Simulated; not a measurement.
# TaN: response to strain, part 2 of 2

Aim: deform TaN (equal xy, yz and zx engineering shear strains of -1 %) and compute stress, forces and field gradients with LAPW, PAW and all-electron datasets made for the crystal.

DFT PBEsol; a database cell (COD). «Crystal datasets» are all-electron PAW datasets made for this crystal. Earlier steps stand in the parts before.

**5. All-electron PAW on datasets made for the crystal**

Input file input.yaml:

```yaml
crystal:
  lattice:
    - [3.0480019786, -0.0152400099, -0.0152400099]
    - [-1.537199225, 2.6472671492, -0.0055782308]
    - [-0.02459, -0.02459, 4.918]
  atoms:
    - { symbol: Ta, position: [0.0, 0.0, 0.0] }
    - { symbol: Ta, position: [0.0, 0.0, 0.5] }
    - { symbol: "N", position: [0.3333333333, 0.6666666667, 0.25] }
    - { symbol: "N", position: [0.6666666667, 0.3333333333, 0.75] }
kpoints:
  mp_grid: { grid: [11, 11, 6] }
scf:
  occupations: { method: fermi_dirac, width: 0.01 }
hamiltonian:
  xc: pbesol
  pseudopotentials: { kind: all_electron, datasets: crystal }
output:
  forces: true
  stress: true
  eigenvalues: true
  efg: { contact_densities: true }
```

Command:

```console
dft run input.yaml --threads 1 --pin off --max-ram 4096MiB --backend cpu --events-out ev --progress --plain --runs-dir out
```

Output:

```text
hamiltonian.pseudopotentials.datasets: crystal makes datasets for this crystal and solves the spheres of its atoms anew in each pass: cutoff 500.0 eV, the density's 2000.0 eV; for an error of 0.50 meV an atom under PBE, 2.0 meV for the cell; an energy difference from a run of another recipe may be off by several times the error for the cell, under r2SCAN by more, where some 0.1 meV an atom stays at smaller errors; N in spheres of 0.894 Å, 5 of its electrons in bands; Ta in spheres of 1.228 Å, 27 of its electrons in bands
band count auto-derived: 43 (N_el = 64.0; filled up to band 32; 39 by the electrons, moments and atoms)
Ta: output.efg is read without spin–orbit coupling, which moves field gradients at and beside such atoms by some per cent and up to a factor of two; PAW files take it under magnetization.noncollinear and magnetization.spin_orbit
Engine: dft
Pseudopotentials: kind: all_electron
Pseudopotential: Ta, paw, valence charge 27, recommended cutoff 500 eV (normal), Koelling and Harmon's equation, gaussian nucleus
Pseudopotential: N, paw, valence charge 5, recommended cutoff 500 eV (normal), Koelling and Harmon's equation, gaussian nucleus
Functional definition: PBEsol
  exchange = pbesol_x
  correlation = pbesol_c
Crystal: 4 atoms, lattice volume = 39.566 Å³
Basis set: ecut = 500 eV, 1013 PW (Γ), exchange–correlation on 48×48×72 points (8 copies of the dense FFT grid, shifted against one another)
Bands: 43, of which v1, the nominal top of the filled ones, is band 32 counted from 1 (31 counted from 0)
Symmetry: 2 space group operations
Space group: P-1 (ITA 2), of the structure as read, at distance tolerance 3.4e-5 Å
k-points: 364 of 726
Non-local potential: Ta, projectors of the file, l = 0: 2, l = 1: 2, l = 2: 1, l = 3: 2
Non-local potential: N, projectors of the file, l = 0: 1, l = 1: 1
PAW form: soft (Blöchl's): semilocal exchange-correlation on the pseudo side does not see the compensation charge
PAW one-centre angular grid: Ta, 590 points (default); XC on its mesh's 1785 points in the sphere
PAW one-centre angular grid: N, 110 points (default); XC on its mesh's 1919 points in the sphere
Initial density: superposition of atomic densities (neutral atoms: chi_scale 0, normalization atom)
Initial wavefunctions: pseudopotential atomic-orbital guess
Functional: x = pbesol(κ = 0.804, μ = 0.12345679012345678), c = pbesol(β = 0.046)
iter 1 solved again at ethr=2.75e-2 eV; its pass at ethr=1.00e-1 eV (dr2=1.76e1 eV) is discarded
SCF iter   1: F=—  HF=-851862.628022 eV  |F-HF|=—  |Δ(HF+E_count)|=         —  Δρ=1.93e-1  dr2=1.72e1  ethr=2.75e-2  ⟨swp⟩=2.0  Hψ=74937  notcnv=0
preconditioner: auto → Kerker (q_TF=auto, 2.956 Å⁻¹)  [metal: Δε(μ)=0.005 eV  Ē_g=24.162 eV  σ=0.010 eV  W_gap=0.13  n_scr=22 (ndim 8)  ℏωp=45.7 eV  f_vac=0.000  D(μ)=2.46/eV (n_scr^D=22)]
SCF iter   2: F=—  HF=-851858.703248 eV  |F-HF|=—  |Δ(HF+E_count)|=    3.92e0  Δρ=6.91e-2  dr2=2.26e0  ethr=2.69e-2  ⟨swp⟩=3.0  Hψ=32898  notcnv=0  defer=1
iter 3 solved again at ethr=3.29e-4 eV; its pass at ethr=3.53e-3 eV (dr2=2.10e-1 eV) is discarded
SCF iter   3: F=—  HF=-851858.054648 eV  |F-HF|=—  |Δ(HF+E_count)|=   6.49e-1  Δρ=3.23e-2  dr2=2.11e-1  ethr=3.29e-4  ⟨swp⟩=2.2  Hψ=67680  notcnv=0  defer=22
SCF iter   4: F=—  HF=-851858.042135 eV  |F-HF|=—  |Δ(HF+E_count)|=   1.25e-2  Δρ=1.47e-2  dr2=3.68e-2  ethr=3.29e-4  ⟨swp⟩=3.2  Hψ=37367  notcnv=0  defer=40
SCF iter   5: F=—  HF=-851858.043847 eV  |F-HF|=—  |Δ(HF+E_count)|=   1.71e-3  Δρ=3.19e-3  dr2=2.68e-3  ethr=5.75e-5  ⟨swp⟩=3.2  Hψ=37456  notcnv=0  defer=51
SCF iter   6: F=—  HF=-851858.043747 eV  |F-HF|=—  |Δ(HF+E_count)|=   1.00e-4  Δρ=1.05e-3  dr2=3.24e-4  ethr=4.19e-6  ⟨swp⟩=3.5  Hψ=38161  notcnv=0  defer=79
SCF iter   7: F=—  HF=-851858.043698 eV  |F-HF|=—  |Δ(HF+E_count)|=   4.86e-5  Δρ=3.42e-4  dr2=4.54e-5  ethr=5.06e-7  ⟨swp⟩=3.1  Hψ=33279  notcnv=0  defer=51
SCF iter   8: F=—  HF=-851858.043645 eV  |F-HF|=—  |Δ(HF+E_count)|=   5.35e-5  Δρ=1.29e-4  dr2=1.04e-5  ethr=7.10e-8  ⟨swp⟩=2.7  Hψ=27914  notcnv=0  defer=23
SCF iter   9: F=—  HF=-851858.043639 eV  |F-HF|=—  |Δ(HF+E_count)|=   5.56e-6  Δρ=6.08e-5  dr2=1.22e-6  ethr=1.62e-8  ⟨swp⟩=3.1  Hψ=30876  notcnv=0  defer=17
SCF iter  10: F=—  HF=-851858.043639 eV  |F-HF|=—  |Δ(HF+E_count)|=   2.51e-7  Δρ=2.03e-5  dr2=1.56e-7  ethr=1.91e-9  ⟨swp⟩=2.0  Hψ=27420  notcnv=0  defer=12
SCF iter  11: F=-851858.043639 eV  HF=-851858.043639 eV  |F-HF|=8.96e-9  |Δ(HF+E_count)|=   1.80e-8  Δρ=6.72e-6  dr2=2.09e-8  ethr=2.43e-10  ⟨swp⟩=2.0  Hψ=27377  notcnv=0  defer=10
SCF 1 converged in 11 iterations: F = -851858.043639 eV  dr2 = 2.09e-8
  Residual-converged pass: ⟨swp⟩=3.1  Hψ=28605  notcnv=0  max |occ|·‖R‖ = 6.6e-6 eV (tolerance 6.7e-6 eV)  dr2=2.08e-8  dr2_onsite=2.93e-8  max |Δocc| = 1.7e-10
SCF converged after 11 iterations
Free energy (F): -851858.043639 eV
Harris-Foulkes:  -851858.043639 eV  (|F-HF|=8.96e-9)
Internal energy: -851858.043025 eV  (E = F + TS)
E sigma→0 (E₀):  -851858.043332 eV
Entropy (-TS):   -0.000613 eV (-0.153 meV/atom)
Past the cutoff: the bands carry plane waves up to 1.75 times it, of which those up to 1.5 times it add -0.000311 eV an atom, each by itself; the spheres take 0.000184 eV an atom off the energy for waves past 1.75 times it
By the cutoff:   a pressure is off by up to 0.008 GPa (1.2 times the spheres' own share and the shells' term, over an atom's volume, and 0.004 GPa: a bound that held against runs at twice the plane waves)
Past the cutoffs: a stress includes 0.0019 GPa for waves and charges beyond them, in addition to the slope of what the spheres take
In the spheres:  the bands' charges fall short by 1.7e-6 e at most (sound up to 1e-3)
Fermi energy:    28.464519 eV
--- Per-component energies (eV) ---
  The terms above E_closure are by the made datasets' own strengths, without shells solved beside the bands.
--- Forces (eV/Å), atoms counted from 1 ---
  atom   1  Ta     0.00000000     0.00000000     0.00000000
  atom   2  Ta     0.00000000     0.00000000     0.00000000
  atom   3  N     -0.19515255     0.00267041    -0.00653436
  atom   4  N      0.19515255    -0.00267041     0.00653436
  max |Σ_I F_I| component: 0.00e0 eV/Å
--- Stress (GPa, compression-positive) ---
       21.049337       1.756013       2.528913
        1.756013      21.049401       2.485791
        2.528913       2.485791     101.639127
  P = ⅓ Tr σ = 47.9126 GPa (479.126 kbar)
--- PAW observables at the nuclei: V_zz in 10²¹ V/m², potentials from the cell's mean, atoms counted from 1 ---
  atom   1  Ta V_zz =   -19.046717   η = 0.2009   by run symmetry: allowed
            electrostatic potential = -14501.161274 V   contact ρ = 8140168.188058 e/Å³
  atom   2  Ta V_zz =   -19.576417   η = 0.2998   by run symmetry: allowed
            electrostatic potential = -14501.157634 V   contact ρ = 8140168.337908 e/Å³
  atom   3  N  V_zz =    +0.665396   η = 0.3991   by run symmetry: allowed
            electrostatic potential = -530.921510 V   contact ρ = 1403.983723 e/Å³
  atom   4  N  V_zz =    +0.665396   η = 0.3991   by run symmetry: allowed
            electrostatic potential = -530.921510 V   contact ρ = 1403.983723 e/Å³
--- Band table (eV; the first three rows and the last of 364) ---
  k-point 0: bands = ["-40.4273", "-40.1221", "-8.7196", "-6.8489", "-6.8357", "-6.4697", "-6.4566", "-5.6734", "7.8874", "7.9993", "8.0014", "8.0052", "8.0232", "8.0352", "8.0366", "8.0739", "8.0742", "8.0799", "8.0850", "8.1588", "8.1591", "8.1796", "9.5339", "13.0598", "18.3034", "20.5228", "20.5939", "23.1599", "24.8325", "24.8423", "24.9271", "26.5086", "26.6229", "27.7118", "27.8754", "31.2605", "32.7280", "33.4597", "33.4922"]
  k-point 1: bands = ["-40.4074", "-40.1431", "-8.5434", "-6.8243", "-6.8112", "-6.4959", "-6.4828", "-5.9144", "7.8984", "7.9998", "8.0050", "8.0070", "8.0270", "8.0416", "8.0430", "8.0694", "8.0697", "8.0800", "8.0848", "8.1490", "8.1491", "8.1613", "9.7401", "12.7198", "18.7448", "20.7024", "20.7748", "23.1296", "24.1960", "24.2671", "25.0033", "26.7450", "26.8578", "28.3460", "28.4941", "31.7159", "32.5209", "32.8522", "32.9070"]
  k-point 2: bands = ["-40.3526", "-40.2000", "-8.0462", "-6.7564", "-6.7440", "-6.5669", "-6.5536", "-6.5377", "7.9272", "7.9853", "8.0197", "8.0214", "8.0406", "8.0567", "8.0573", "8.0608", "8.0618", "8.0802", "8.0844", "8.1168", "8.1232", "8.1234", "10.2972", "11.9479", "19.8066", "21.2241", "21.2997", "22.3673", "23.0826", "23.1634", "26.2356", "27.4229", "27.5321", "29.0074", "29.1343", "30.9996", "32.2041", "32.2310", "32.8145"]
  k-point 363: bands = ["-40.3556", "-40.0957", "-8.3268", "-7.6385", "-7.1575", "-7.0576", "-6.6867", "-5.8112", "7.9456", "7.9957", "8.0154", "8.0274", "8.0330", "8.0418", "8.0480", "8.0545", "8.0580", "8.0668", "8.0830", "8.1288", "8.1444", "8.1787", "11.0511", "12.4966", "18.8423", "20.4418", "20.5415", "22.3914", "22.7049", "23.1608", "24.7784", "28.5773", "29.5028", "30.6899", "31.9597", "32.7061", "33.1686", "34.1034", "34.9207"]
```

Run time: 4.2 min. Hardware: 1 thread of AMD EPYC 7R43 (Zen 3), shared host; peak memory 2.4 GiB.

Read from it: pressure 47.91 GPa; no gap; largest force 0.195 eV/Å; Vzz Ta1 -19.05 (η = 0.20), Ta2 -19.58 (η = 0.30), N3 0.67 (η = 0.40) (10²¹ V/m²).

**6. Stress and forces compared**

Stress (GPa, compression positive):

| method | xx | yy | zz | yz | xz | xy |
| --- | --- | --- | --- | --- | --- | --- |
| LAPW | 21.05 | 21.05 | 101.64 | 2.49 | 2.53 | 1.76 |
| PAW | 21.52 | 21.51 | 102.52 | 2.51 | 2.55 | 1.76 |
| crystal datasets | 21.05 | 21.05 | 101.64 | 2.49 | 2.53 | 1.76 |

Forces (eV/Å):

| atom | LAPW x | LAPW y | LAPW z | PAW x | PAW y | PAW z | crystal datasets x | crystal datasets y | crystal datasets z |
| --- | --- | --- | --- | --- | --- | --- | --- | --- | --- |
| Ta1 | 0.000 | 0.000 | 0.000 | 0.000 | 0.000 | 0.000 | 0.000 | 0.000 | 0.000 |
| Ta2 | 0.000 | 0.000 | 0.000 | 0.000 | 0.000 | 0.000 | 0.000 | 0.000 | 0.000 |
| N3 | -0.195 | 0.003 | -0.007 | -0.197 | 0.003 | -0.007 | -0.195 | 0.003 | -0.007 |
| N4 | 0.195 | -0.003 | 0.007 | 0.197 | -0.003 | 0.007 | 0.195 | -0.003 | 0.007 |

```
          method  pressure (GPa)  largest force (eV/Å)  Vzz Ta1 (10²¹ V/m²)  Vzz Ta2 (10²¹ V/m²)  Vzz N3 (10²¹ V/m²)  SCF cycles, by the record's count
            LAPW           47.91                 0.195                    –                    –                   –                                 11
             PAW           48.52                 0.197               -19.57               -20.17                0.67                                  7
crystal datasets           47.91                 0.195               -19.05               -19.58                0.67                                 11
```

**7. Outcome**

The summary covers parts 1 to 2.

```
                                 quantity                                              value
                                 pressure  LAPW 47.91, PAW 48.52, crystal datasets 47.91 GPa
largest shear or deviatoric stress (LAPW)                                          53.73 GPa
```

**Reading.** The largest part of the stress beyond the pressure is 53.73 GPa in size, in the zz component; the atoms are carried along and not relaxed. No run of the undeformed cell stands beside it, so pressure and stress hold what the given cell had before the change, as far as its symmetry allows. PAW: stress within 0.89 GPa of LAPW, forces within 3 meV/Å. Crystal datasets: stress within 0.01 GPa of LAPW, forces within 1 meV/Å. Spin-orbit coupling is left out, though the cell holds Ta; in elements this heavy it can shift bands and gaps by tenths of an eV.
